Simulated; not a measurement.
# CH₅NSSi: single points with varied inputs, part 2 of 2

Gaussian basis; the settings change from run to run.

### 7 CAM-B3LYP/6-31G

This run has coordinates scaled by 1.12, density fitting with cc-pVTZ-jkfit, D3(BJ) dispersion.

in.yaml

```yaml
crystal:
  periodic: [false, false, false]
  atoms:
    - {symbol: N, position_ang: [-0.585546, 1.445081, -1.003612]}
    - {symbol: Si, position_ang: [0.366130, -0.130742, -0.522845]}
    - {symbol: C, position_ang: [0.339523, -0.861275, 1.390138]}
    - {symbol: S, position_ang: [-0.665040, -2.149682, 0.055873]}
    - {symbol: H, position_ang: [-0.401665, 1.927443, -2.005812]}
    - {symbol: H, position_ang: [-1.628355, 1.644373, -0.623356]}
    - {symbol: H, position_ang: [1.757508, -0.177903, -1.415039]}
    - {symbol: H, position_ang: [-0.407780, -0.374974, 2.218586]}
    - {symbol: H, position_ang: [1.324345, -1.374289, 1.886916]}
basis:
  gaussian: {orbitals: 6-31G, fitting: {mean_field: cc-pVTZ-jkfit}}
hamiltonian: {xc: {name: CAM-B3LYP}, dispersion: d3bj}
output: {forces: true}
```

Started as:

```
> dft run in.yaml --threads 2 --pin off --events-out ev --progress --plain --max-ram 4352MiB
```

The program printed:

```text
Functional definition: CAM-B3LYP
  name "CAM-B3LYP"
  cite "Yanai, Tew & Handy, Chem. Phys. Lett. 393, 51 (2004) doi:10.1016/j.cplett.2004.06.011"
  cite "Iikura, Tsuneda, Yanai & Hirao, J. Chem. Phys. 115, 3540 (2001) doi:10.1063/1.1383587"
  cite "Becke, Phys. Rev. A 38, 3098 (1988) doi:10.1103/PhysRevA.38.3098"
  cite "Lee, Yang & Parr, Phys. Rev. B 37, 785 (1988) doi:10.1103/PhysRevB.37.785"
  cite "Vosko, Wilk & Nusair, Can. J. Phys. 58, 1200 (1980) doi:10.1139/p80-159"
  parameter alpha = 0.19
  parameter beta = 0.46
  parameter omega = 0.33/bohr
  parameter ac = 0.81
  # Exact exchange under (alpha + beta erf(omega r))/r, Becke's under what is left of 1/r.
  exchange = (1 - alpha - beta)*b88_x + beta*b88_x_sr(omega) + alpha*exact_x + beta*exact_x_lr(omega)
  correlation = (1 - ac)*vwn5_c + ac*lyp_c
550 factors; integrals over basis functions are off by at most 3.3e-3 eV
550 factors; integrals over basis functions are off by at most 4.5e-7 eV
mean field evaluation 1: about -21310.7939 eV, gradient 4.4e1 eV
mean field evaluation 2: about -21307.8694 eV, gradient 5.7e1 eV
mean field evaluation 4: about -21315.3891 eV, gradient 2.0e0 eV
mean field evaluation 8: about -21315.4036 eV, gradient 1.8e-1 eV
mean field evaluation 16: about -21315.4038 eV, gradient 2.3e-5 eV
mean field -21315.40375028 eV, -783.3266397232 hartree, gradient 2.3e-5 eV, S^2 0.000000; 0 other end points of the search recorded, 0 dependent functions left out
the calculation of the forces begins
reference -21315.40386526 eV, -783.3266439487 hartree; 24, 24 occupied and 30, 30 virtual orbitals, 550 factors
Total energy: -21315.56991458 eV, -783.3327461487 hartree
Atom 0 at    -0.585546     1.445081    -1.003612 Å, force    -1.339086    -0.142646    -1.208453 eV/Å
Atom 1 at     0.366130    -0.130742    -0.522845 Å, force    -0.209612     0.630359     0.663518 eV/Å
Atom 2 at     0.339523    -0.861275     1.390138 Å, force     0.053191     0.148653     0.585387 eV/Å
Atom 3 at    -0.665040    -2.149682     0.055873 Å, force     1.083333     1.756654     0.548692 eV/Å
Atom 4 at    -0.401665     1.927443    -2.005812 Å, force    -0.575612    -1.710150     3.295546 eV/Å
Atom 5 at    -1.628355     1.644373    -0.623356 Å, force     3.500820    -0.766102    -1.223035 eV/Å
Atom 6 at     1.757508    -0.177903    -1.415039 Å, force    -1.815285     0.066330     1.141903 eV/Å
Atom 7 at    -0.407780    -0.374974     2.218586 Å, force     1.940264    -1.336951    -2.328950 eV/Å
Atom 8 at     1.324345    -1.374289     1.886916 Å, force    -2.638012     1.353853    -1.474609 eV/Å
Dipole moment:     0.124638     0.644850    -0.175195 e Å
```

Run time: 1.1 s. Hardware: 2 threads of Arm Neoverse V1, shared host.

Largest force 3.787 eV/Å, dipole 3.26 D.

### 8 r2SCAN/def2-TZVPD

Set apart from the defaults: the search for lower states set to off.

in.yaml

```yaml
crystal:
  periodic: [false, false, false]
  atoms:
    - {symbol: N, position_ang: [-0.522809, 1.290251, -0.896082]}
    - {symbol: Si, position_ang: [0.326902, -0.116734, -0.466826]}
    - {symbol: C, position_ang: [0.303146, -0.768995, 1.241194]}
    - {symbol: S, position_ang: [-0.593786, -1.919359, 0.049887]}
    - {symbol: H, position_ang: [-0.358629, 1.720931, -1.790904]}
    - {symbol: H, position_ang: [-1.453888, 1.468190, -0.556568]}
    - {symbol: H, position_ang: [1.569204, -0.158842, -1.263427]}
    - {symbol: H, position_ang: [-0.364089, -0.334798, 1.980881]}
    - {symbol: H, position_ang: [1.182451, -1.227044, 1.684746]}
basis:
  gaussian: {orbitals: def2-TZVPD}
hamiltonian: {xc: {name: r2SCAN}}
scf: {lower_state_search: off}
```

The command is unchanged.

The program printed:

```text
Functional definition: r2SCAN
  name "r2SCAN"
  cite "Furness, Kaplan, Ning, Perdew & Sun, J. Phys. Chem. Lett. 11, 8208 (2020) doi:10.1021/acs.jpclett.0c02405"
  cite "Furness, Kaplan, Ning, Perdew & Sun, J. Phys. Chem. Lett. 11, 9248 (2020) doi:10.1021/acs.jpclett.0c03077"
  parent r2scan
  parameter k0 = 0.174
  parameter k1 = 0.065
  parameter a1 = 4.9479
  exchange = r2scan_x(k0 = k0, k1 = k1, a1 = a1)
  correlation = r2scan_c
these checks for a lower state are left out or cut short: stability, starts, cluster_reference, orbital_swaps, neighbouring_geometries, increment
1176 factors; their error is unknown
mean field evaluation 1: about -21307.5878 eV, gradient 8.2e1 eV
mean field evaluation 2: about -21273.6090 eV, gradient 1.3e2 eV
mean field evaluation 4: about -21320.9241 eV, gradient 1.1e1 eV
mean field evaluation 8: about -21321.2787 eV, gradient 2.6e-1 eV
mean field evaluation 16: about -21321.2553 eV, gradient 5.4e-4 eV
mean field -21321.25531021 eV, -783.5416805845 hartree, gradient 3.2e-6 eV, S^2 0.000000; 0 other end points of the search recorded, 0 dependent functions left out
reference -21321.25533047 eV, -783.5416813288 hartree; 24, 24 occupied and 184, 184 virtual orbitals, 1176 factors
Total energy: -21321.25533047 eV, -783.5416813288 hartree
Checks for a lower state left out: stability, starts, cluster_reference, orbital_swaps, neighbouring_geometries, increment
```

It took 4.2 s on 2 threads of Arm Neoverse V1, shared host; peak memory 0.26 GiB.

### 9 PBE0/aug-pcseg-2

This run has D4 dispersion.

in.yaml: that of step 8 with these lines changed.

```diff
@@ -13,4 +13,3 @@
 basis:
-  gaussian: {orbitals: def2-TZVPD}
-hamiltonian: {xc: {name: r2SCAN}}
-scf: {lower_state_search: off}
+  gaussian: {orbitals: aug-pcseg-2}
+hamiltonian: {xc: {name: PBE0}, dispersion: d4}
```

Launched as before.

The program printed:

```text
Functional definition: PBE0
  name "PBE0"
  cite "Adamo & Barone, J. Chem. Phys. 110, 6158 (1999) doi:10.1063/1.478522"
  cite "Perdew, Burke & Ernzerhof, Phys. Rev. Lett. 77, 3865 (1996) doi:10.1103/PhysRevLett.77.3865"
  parent pbe
  parameter a = 0.25
  parameter kappa = 0.804
  parameter beta = 0.06672455060314922
  exchange = (1 - a)*pbe_x(kappa = kappa, mu = beta*pi^2/3) + a*exact_x
  correlation = pbe_c(beta = beta)
1368 factors; their error is unknown
mean field evaluation 1: about -21302.6855 eV, gradient 7.5e1 eV
mean field evaluation 2: about -21286.5270 eV, gradient 1.1e2 eV
mean field evaluation 4: about -21314.2266 eV, gradient 5.9e0 eV
mean field evaluation 8: about -21314.3201 eV, gradient 1.1e-1 eV
mean field evaluation 16: about -21314.4088 eV, gradient 2.1e-4 eV
mean field -21314.40877034 eV, -783.2900748847 hartree, gradient 3.8e-5 eV, S^2 0.000000; 0 other end points of the search recorded, 0 dependent functions left out
reference -21314.40882262 eV, -783.2900768060 hartree; 24, 24 occupied and 283, 283 virtual orbitals, 1368 factors
Total energy: -21314.58242026 eV, -783.2964564018 hartree
```

Run time: 8 s. Hardware: 2 threads of Arm Neoverse V1, shared host; peak memory 0.68 GiB.

### 10 HF/def2-TZVPP

Options: charge +1, multiplicity 2, restricted open-shell orbitals, atoms shaken by 0.08 Å, density fitting with cc-pVTZ-jkfit.

in.yaml

```yaml
crystal:
  periodic: [false, false, false]
  atoms:
    - {symbol: N, position_ang: [-0.606699, 1.274770, -0.885056]}
    - {symbol: Si, position_ang: [0.317017, -0.171575, -0.615027]}
    - {symbol: C, position_ang: [0.327315, -0.680670, 1.271516]}
    - {symbol: S, position_ang: [-0.449258, -2.100756, 0.114918]}
    - {symbol: H, position_ang: [-0.403862, 1.608766, -1.709757]}
    - {symbol: H, position_ang: [-1.309076, 1.447404, -0.564669]}
    - {symbol: H, position_ang: [1.542438, -0.107969, -1.311006]}
    - {symbol: H, position_ang: [-0.397845, -0.307537, 2.072090]}
    - {symbol: H, position_ang: [1.273672, -1.375161, 1.678760]}
basis:
  gaussian: {orbitals: def2-TZVPP, fitting: {mean_field: cc-pVTZ-jkfit}}
total_charge: 1
magnetization: {spin_polarized: false, initial_magnetization: 1}
hamiltonian: {xc: {name: HF}}
```

The command is unchanged.

The program printed:

```text
Functional definition: HF
  name "HF"
  cite "Fock, Z. Phys. 61, 126 (1930) doi:10.1007/BF01340294"
  parent pbe
  exchange = exact_x
  correlation = 0
550 factors; integrals over basis functions are off by at most 1.3e0 eV
mean field evaluation 1: about -21255.8554 eV, gradient 5.6e1 eV
mean field evaluation 2: about -21251.2046 eV, gradient 5.9e1 eV
mean field evaluation 4: about -21262.3062 eV, gradient 1.2e1 eV
mean field evaluation 8: about -21262.7973 eV, gradient 2.2e-1 eV
mean field evaluation 16: about -21262.5723 eV, gradient 1.6e0 eV
mean field evaluation 32: about -21262.6779 eV, gradient 1.2e0 eV
mean field evaluation 64: about -21261.4235 eV, gradient 1.1e0 eV
mean field evaluation 96: about -21262.7944 eV, gradient 5.9e-1 eV
mean field -21262.79764546 eV, -781.3934010287 hartree, gradient 2.2e-5 eV, S^2 0.750000; 2 other end points of the search recorded, 0 dependent functions left out
reference -21262.79764546 eV, -781.3934010287 hartree; 24, 23 occupied and 192, 193 virtual orbitals, 550 factors
Total energy: -21262.79764546 eV, -781.3934010287 hartree
```

Wall time 11 s (2 threads of Arm Neoverse V1, shared host); peak memory 0.31 GiB.

### 11 The runs in one table

```tsv
level	charge	multiplicity	geometry	functions	energy (eV)	time
PBE0-DH/ANO-RCC-VTZP	1	2	relaxed	198	-21351.844	7.9 min
SVWN5/cc-pVDZ	0	1	relaxed	89	-21272.680	1.1 s
PBE0-DH/def2-mTZVP	0	3	relaxed	97	-21306.320	7.5 s
r2SCAN0/pcseg-2	0	1	relaxed	198	-21320.908	3.3 s
B2GP-PLYP/def2-SVPD	0	3	shaken	131	-21286.841	12 s
CAM-B3LYP/6-31G	0	1	scaled	54	-21315.570	1.1 s
r2SCAN/def2-TZVPD	0	1	relaxed	208	-21321.255	4.2 s
PBE0/aug-pcseg-2	0	1	relaxed	307	-21314.582	8 s
HF/def2-TZVPP	1	2	shaken	216	-21262.798	11 s
```

### 12 Summary of results

What follows sums up all 2 parts.

| quantity | value |
| --- | --- |
| runs | 9 |
| quickest | SVWN5/cc-pVDZ, 1.1 s |
| slowest | PBE0-DH/ANO-RCC-VTZP, 7.9 min |
| spread of total energies, same state and geometry | 48.6 eV |

**Reading.** Run time spans a factor of 431, from SVWN5/cc-pVDZ to PBE0-DH/ANO-RCC-VTZP. The jobs differ in tasks and options as well as level. The totals spread over 49 eV; they can't be compared across methods or bases. Some of these runs are scalar-relativistic and others not, which shifts the totals of all-electron atoms past neon by eV; core potentials, where a basis has them, take the core out of the total altogether. At the PBE0-D4/def2-TZVP geometry and in the same state, runs without warnings or point charges leave forces up to 0.81 eV/Å (SVWN5/cc-pVDZ), against 3.8 eV/Å where the atoms were moved.
